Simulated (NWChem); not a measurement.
**AgCl (silver chloride): HF/def2-SVP (core potential)**

We compute a structure relaxation of AgCl (silver chloride). 

The results are computed with NWChem 7.3.0.

**The experiment to reproduce.**

Huber and Herzberg, Constants of Diatomic Molecules quotes, for the gas: bond length 2.28079 Å.

The runs below are set against these values where they give the same quantity.

## Step 1: The structure to begin with

AgCl: 2 atoms, total charge 0, spin state singlet. As SMILES, `[Cl][Ag]`. The coordinates come from a PBE0-D4/def2-TZVP relaxation. The run starts from this shape.

Bond lengths: Cl1–Ag2 2.286 Å.

## Step 2: A geometry optimisation at HF/def2-SVP (core potential)

agcl.nw

```
echo
start agcl
title "AgCl optimise"
memory 2200 mb

geometry units angstrom
  Cl       0.987600      -0.377500       0.491000
  Ag      -0.958100       0.317400      -0.487000
end

basis spherical bse
  * library def2-SVP
end

ecp bse
  Ag library def2-SVP
end

scf
  thresh 1e-08
  maxiter 80
  print low
end

driver
  tight
  maxiter 40
end

task scf optimize
```

Command:

```console
$ nwchem agcl.nw > agcl.out
```

Standard output:

```text
============================== echo of input deck ==============================
echo
start agcl
title "AgCl optimise"
memory 2200 mb

geometry units angstrom
  Cl       0.987600      -0.377500       0.491000
  Ag      -0.958100       0.317400      -0.487000
end

basis spherical bse
  * library def2-SVP
end

ecp bse
  Ag library def2-SVP
end

scf
  thresh 1e-08
  maxiter 80
  print low
end

driver
  tight
  maxiter 40
end

task scf optimize
================================================================================

             Northwest Computational Chemistry Package (NWChem) 7.3.0
             --------------------------------------------------------

           Job information
           ---------------

    nwchem branch   = 7.3.0
    use scalapack   = T
    input           = agcl.nw
    prefix          = agcl.
    data base       = ./agcl.db
    status          = startup
    nproc           =        1

           Memory information
           ------------------

    heap     =     72089596 doubles =      550.0 Mbytes
    stack    =     72089601 doubles =      550.0 Mbytes
    global   =    144179200 doubles =     1100.0 Mbytes (distinct from heap & stack)
    total    =    288358397 doubles =     2200.0 Mbytes
    verify   = yes
    hardfail = no

           Directory information
           ---------------------

  0 permanent = .
  0 scratch   = .

                                NWChem Input Module
                                -------------------

                                   AgCl optimise
                                   -------------

 Scaling coordinates for geometry "geometry" by  1.889725989
 (inverse scale =  0.529177249)

 ORDER OF PRIMARY AXIS IS BEING SET TO 4
 C4V symmetry detected

          ------
          auto-z
          ------
  no constraints, skipping    0.0000000000000000
  no constraints, skipping    0.0000000000000000

                             Geometry "geometry" -> ""
                             -------------------------

 Output coordinates in angstroms (scale by  1.889725989 to convert to a.u.)

  No.       Tag          Charge          X              Y              Z
 ---- ---------------- ---------- -------------- -------------- --------------
    1 Cl                  17.0000     0.00000000     0.00000000     1.67867242
    2 Ag                  47.0000     0.00000000     0.00000000    -0.60717939

      Atomic Mass
      -----------

      Cl                34.968850
      Ag               106.905090

 Effective nuclear repulsion energy (a.u.)     184.9693930250

            Nuclear Dipole moment (a.u.)
            ----------------------------
        X                 Y               Z
 ---------------- ---------------- ----------------
     0.0000000000     0.0000000000     0.0000000000

      Symmetry information
      --------------------

 Group name             C4v
 Group number             18
 Group order               8
 No. of unique centers     2

      Symmetry unique atoms

     1    2

                                Z-matrix (autoz)
                                --------

 Units are Angstrom for bonds and degrees for angles

      Type          Name      I     J     K     L     M      Value
      ----------- --------  ----- ----- ----- ----- ----- ----------
    1 Stretch                  1     2                       2.28585

            XYZ format geometry
            -------------------
     2
 geometry
 Cl                    0.00000000     0.00000000     1.67867242
 Ag                    0.00000000     0.00000000    -0.60717939

 ==============================================================================
                                internuclear distances
 ------------------------------------------------------------------------------
       center one      |      center two      | atomic units |  angstroms
 ------------------------------------------------------------------------------
    2 Ag               |   1 Cl               |     4.31963  |     2.28585
 ------------------------------------------------------------------------------
                         number of included internuclear distances:          1
 ==============================================================================

 Summary of "ao basis" -> "" (spherical)
 ------------------------------------------------------------------------------
       Tag                 Description            Shells   Functions and Types
 ---------------- ------------------------------  ------  ---------------------
 *                          def2-SVP                  on all atoms

                 ECP       "ecp basis" -> "" (cartesian)
                -----
  [basis functions not shown]

                           NWChem Geometry Optimization
                           ----------------------------

                                   AgCl optimise

  no constraints, skipping    0.0000000000000000
 maximum gradient threshold         (gmax) =   0.000015
[... 51 lines left out ...]
            Nuclear Dipole moment (a.u.)
[... 55 lines left out ...]
       Final RHF  results
[... 2 lines left out ...]
         Total SCF energy =   -605.480205083385
      One-electron energy =  -1047.116150585311
      Two-electron energy =    366.861084491833
 Nuclear repulsion energy =     74.774861010093
[... 15 lines left out ...]
@ ---- ---------------- -------- -------- -------- -------- -------- --------
@    0    -605.48020508  0.0D+00  0.02178  0.02178  0.00000  0.00000      3.6
[... 34 lines left out ...]
       Final RHF  results
[... 2 lines left out ...]
         Total SCF energy =   -605.481189390427
      One-electron energy =  -1045.251051793462
      Two-electron energy =    365.943807609529
 Nuclear repulsion energy =     73.826054793506
[... 4 lines left out ...]
     step= 1.00 grad=-1.2D-03 hess= 2.2D-04 energy=   -605.481189 mode=downhill
 new step= 2.69                   predicted energy=   -605.481830
[... 26 lines left out ...]
            Nuclear Dipole moment (a.u.)
[... 38 lines left out ...]
       Final RHF  results
[... 2 lines left out ...]
         Total SCF energy =   -605.481927008402
      One-electron energy =  -1042.202731628224
      Two-electron energy =    364.442536802657
 Nuclear repulsion energy =     72.278267817165
[... 16 lines left out ...]
@    1    -605.48192701 -1.7D-03  0.00229  0.00229  0.04307  0.07460      9.1
[... 34 lines left out ...]
       Final RHF  results
[... 2 lines left out ...]
         Total SCF energy =   -605.481950236242
      One-electron energy =  -1041.645576671884
      Two-electron energy =    364.167872351075
 Nuclear repulsion energy =     71.995754084568
[... 4 lines left out ...]
     step= 1.00 grad=-4.0D-05 hess= 1.7D-05 energy=   -605.481950 mode=downhill
 new step= 1.19                   predicted energy=   -605.481951
[... 26 lines left out ...]
            Nuclear Dipole moment (a.u.)
[... 38 lines left out ...]
       Final RHF  results
[... 2 lines left out ...]
         Total SCF energy =   -605.481950876440
      One-electron energy =  -1041.542714310641
      Two-electron energy =    364.117154611971
 Nuclear repulsion energy =     71.943608822230
[... 16 lines left out ...]
@    2    -605.48195088 -2.4D-05  0.00002  0.00002  0.00600  0.01039     14.1
[... 34 lines left out ...]
       Final RHF  results
[... 2 lines left out ...]
         Total SCF energy =   -605.481950871483
      One-electron energy =  -1041.536264164260
      Two-electron energy =    364.113974186586
 Nuclear repulsion energy =     71.940339106191
[... 4 lines left out ...]
     step= 1.00 grad=-4.5D-09 hess= 9.5D-09 energy=   -605.481951 mode=accept
 new step= 1.00                   predicted energy=   -605.481951
[... 26 lines left out ...]
            Nuclear Dipole moment (a.u.)
[... 34 lines left out ...]
  The SCF is already converged
[... 1 line left out ...]
         Total SCF energy =   -605.481950871483
[... 14 lines left out ...]
@    3    -605.48195087  5.0D-09  0.00000  0.00000  0.00006  0.00010     16.5
[... 2 lines left out ...]
                                Z-matrix (autoz)
                                --------

 Units are Angstrom for bonds and degrees for angles

      Type          Name      I     J     K     L     M      Value     Gradient
      ----------- --------  ----- ----- ----- ----- ----- ---------- ----------
    1 Stretch                  1     2                       2.37592   -0.00000

  no constraints, skipping    0.0000000000000000
  no constraints, skipping    0.0000000000000000
  no constraints, skipping    0.0000000000000000
                                 NWChem SCF Module
                                 -----------------

                                   AgCl optimise

  ao basis        = "ao basis"
  functions       =    49
  atoms           =     2
  closed shells   =    18
  open shells     =     0
  charge          =   0.00
  wavefunction    = RHF
  input vectors   = ./agcl.movecs
  output vectors  = ./agcl.movecs
  use symmetry    = T
  symmetry adapt  = T

 Forming initial guess at      16.5s

 Starting SCF solution at      16.5s

       Final RHF  results
       ------------------

         Total SCF energy =   -605.481950873198
      One-electron energy =  -1041.536122380905
      Two-electron energy =    364.113904274626
 Nuclear repulsion energy =     71.940267233081

        Time for solution =      1.1s

 Line search:
     step= 1.00 grad=-2.2D-12 hess=-1.7D-09 energy=   -605.481951 mode=accept
 new step= 1.00                   predicted energy=   -605.481951
  no constraints, skipping    0.0000000000000000
  no constraints, skipping    0.0000000000000000
  no constraints, skipping    0.0000000000000000

          --------
          Step   4
          --------

                         Geometry "geometry" -> "geometry"
                         ---------------------------------

 Output coordinates in angstroms (scale by  1.889725989 to convert to a.u.)

  No.       Tag          Charge          X              Y              Z
 ---- ---------------- ---------- -------------- -------------- --------------
    1 Cl                  17.0000     0.00000000     0.00000000     1.72370604
    2 Ag                  47.0000     0.00000000     0.00000000    -0.65221301

      Atomic Mass
      -----------

      Cl                34.968850
      Ag               106.905090

 Effective nuclear repulsion energy (a.u.)     177.9575031555

            Nuclear Dipole moment (a.u.)
            ----------------------------
        X                 Y               Z
 ---------------- ---------------- ----------------
     0.0000000000     0.0000000000    -2.5530360634

      Symmetry information
      --------------------

 Group name             C4v
 Group number             18
 Group order               8
 No. of unique centers     2

      Symmetry unique atoms

     1    2

                                 NWChem SCF Module
                                 -----------------

                                   AgCl optimise

  ao basis        = "ao basis"
  functions       =    49
  atoms           =     2
  closed shells   =    18
  open shells     =     0
  charge          =   0.00
  wavefunction    = RHF
  input vectors   = ./agcl.movecs
  output vectors  = ./agcl.movecs
  use symmetry    = T
  symmetry adapt  = T

  The SCF is already converged

         Total SCF energy =   -605.481950873198

                              NWChem Gradients Module
                              -----------------------

                         RHF ENERGY GRADIENTS

    atom               coordinates                        gradient
                 x          y          z           x          y          z
   1 Cl      0.000000   0.000000   3.257332    0.000000   0.000000  -0.000000
   2 Ag      0.000000   0.000000  -1.232504    0.000000   0.000000   0.000000

  no constraints, skipping    0.0000000000000000

  ---- ---------------- -------- -------- -------- -------- -------- --------
@    4    -605.48195087 -1.7D-09  0.00000  0.00000  0.00000  0.00000     18.3
                                     ok       ok       ok       ok

                                Z-matrix (autoz)
                                --------

 Units are Angstrom for bonds and degrees for angles

      Type          Name      I     J     K     L     M      Value     Gradient
      ----------- --------  ----- ----- ----- ----- ----- ---------- ----------
    1 Stretch                  1     2                       2.37592   -0.00000

      ----------------------
      Optimization converged
      ----------------------

  ---- ---------------- -------- -------- -------- -------- -------- --------
@    4    -605.48195087 -1.7D-09  0.00000  0.00000  0.00000  0.00000     18.3
                                     ok       ok       ok       ok

                                Z-matrix (autoz)
                                --------

 Units are Angstrom for bonds and degrees for angles

      Type          Name      I     J     K     L     M      Value     Gradient
      ----------- --------  ----- ----- ----- ----- ----- ---------- ----------
    1 Stretch                  1     2                       2.37592   -0.00000

                         Geometry "geometry" -> "geometry"
                         ---------------------------------

 Output coordinates in angstroms (scale by  1.889725989 to convert to a.u.)

  No.       Tag          Charge          X              Y              Z
 ---- ---------------- ---------- -------------- -------------- --------------
    1 Cl                  17.0000     0.00000000     0.00000000     1.72370604
    2 Ag                  47.0000     0.00000000     0.00000000    -0.65221301

      Atomic Mass
      -----------

      Cl                34.968850
      Ag               106.905090

 Effective nuclear repulsion energy (a.u.)     177.9575031555

            Nuclear Dipole moment (a.u.)
            ----------------------------
        X                 Y               Z
 ---------------- ---------------- ----------------
     0.0000000000     0.0000000000    -2.5530360634

      Symmetry information
      --------------------

 Group name             C4v
 Group number             18
 Group order               8
 No. of unique centers     2

      Symmetry unique atoms

     1    2

                Final and change from initial internal coordinates
                --------------------------------------------------

                                Z-matrix (autoz)
                                --------

 Units are Angstrom for bonds and degrees for angles

      Type          Name      I     J     K     L     M      Value       Change
      ----------- --------  ----- ----- ----- ----- ----- ---------- ----------
    1 Stretch                  1     2                       2.37592    0.09007

 ==============================================================================
                                internuclear distances
 ------------------------------------------------------------------------------
       center one      |      center two      | atomic units |  angstroms
 ------------------------------------------------------------------------------
    2 Ag               |   1 Cl               |     4.48984  |     2.37592
 ------------------------------------------------------------------------------
                         number of included internuclear distances:          1
 ==============================================================================

 Task  times  cpu:       18.3s     wall:       18.3s
 Total times  cpu:       18.3s     wall:       18.3s
```

Run time: 19 s. Hardware: 1 thread of Intel Xeon 6975P-C (Granite Rapids), shared host; peak memory 0.11 GiB.

The path in brief:

```
step  energy from the first frame kept (eV)
   0                                 0.0000
   1                                -0.0469
   2                                -0.0475
   3                                -0.0475
   4                                -0.0475
```

After the run. Bond lengths: Cl1–Ag2 2.376 Å.

## Step 3: Outcome

At HF/def2-SVP (core potential):

| quantity | value |
| --- | --- |
| total energy at the end | -605.48195 Eh |
| bond length | 2.376 Å |

What this shows: At the final geometry: Bond lengths: Cl1–Ag2 2.376 Å. The optimisation took 5 steps and changed the energy by -0.048 eV. Experiment gives 2.281 Å for the bond length (Huber and Herzberg, Constants of Diatomic Molecules), so the computed value is 0.095 Å (4 %) too high.
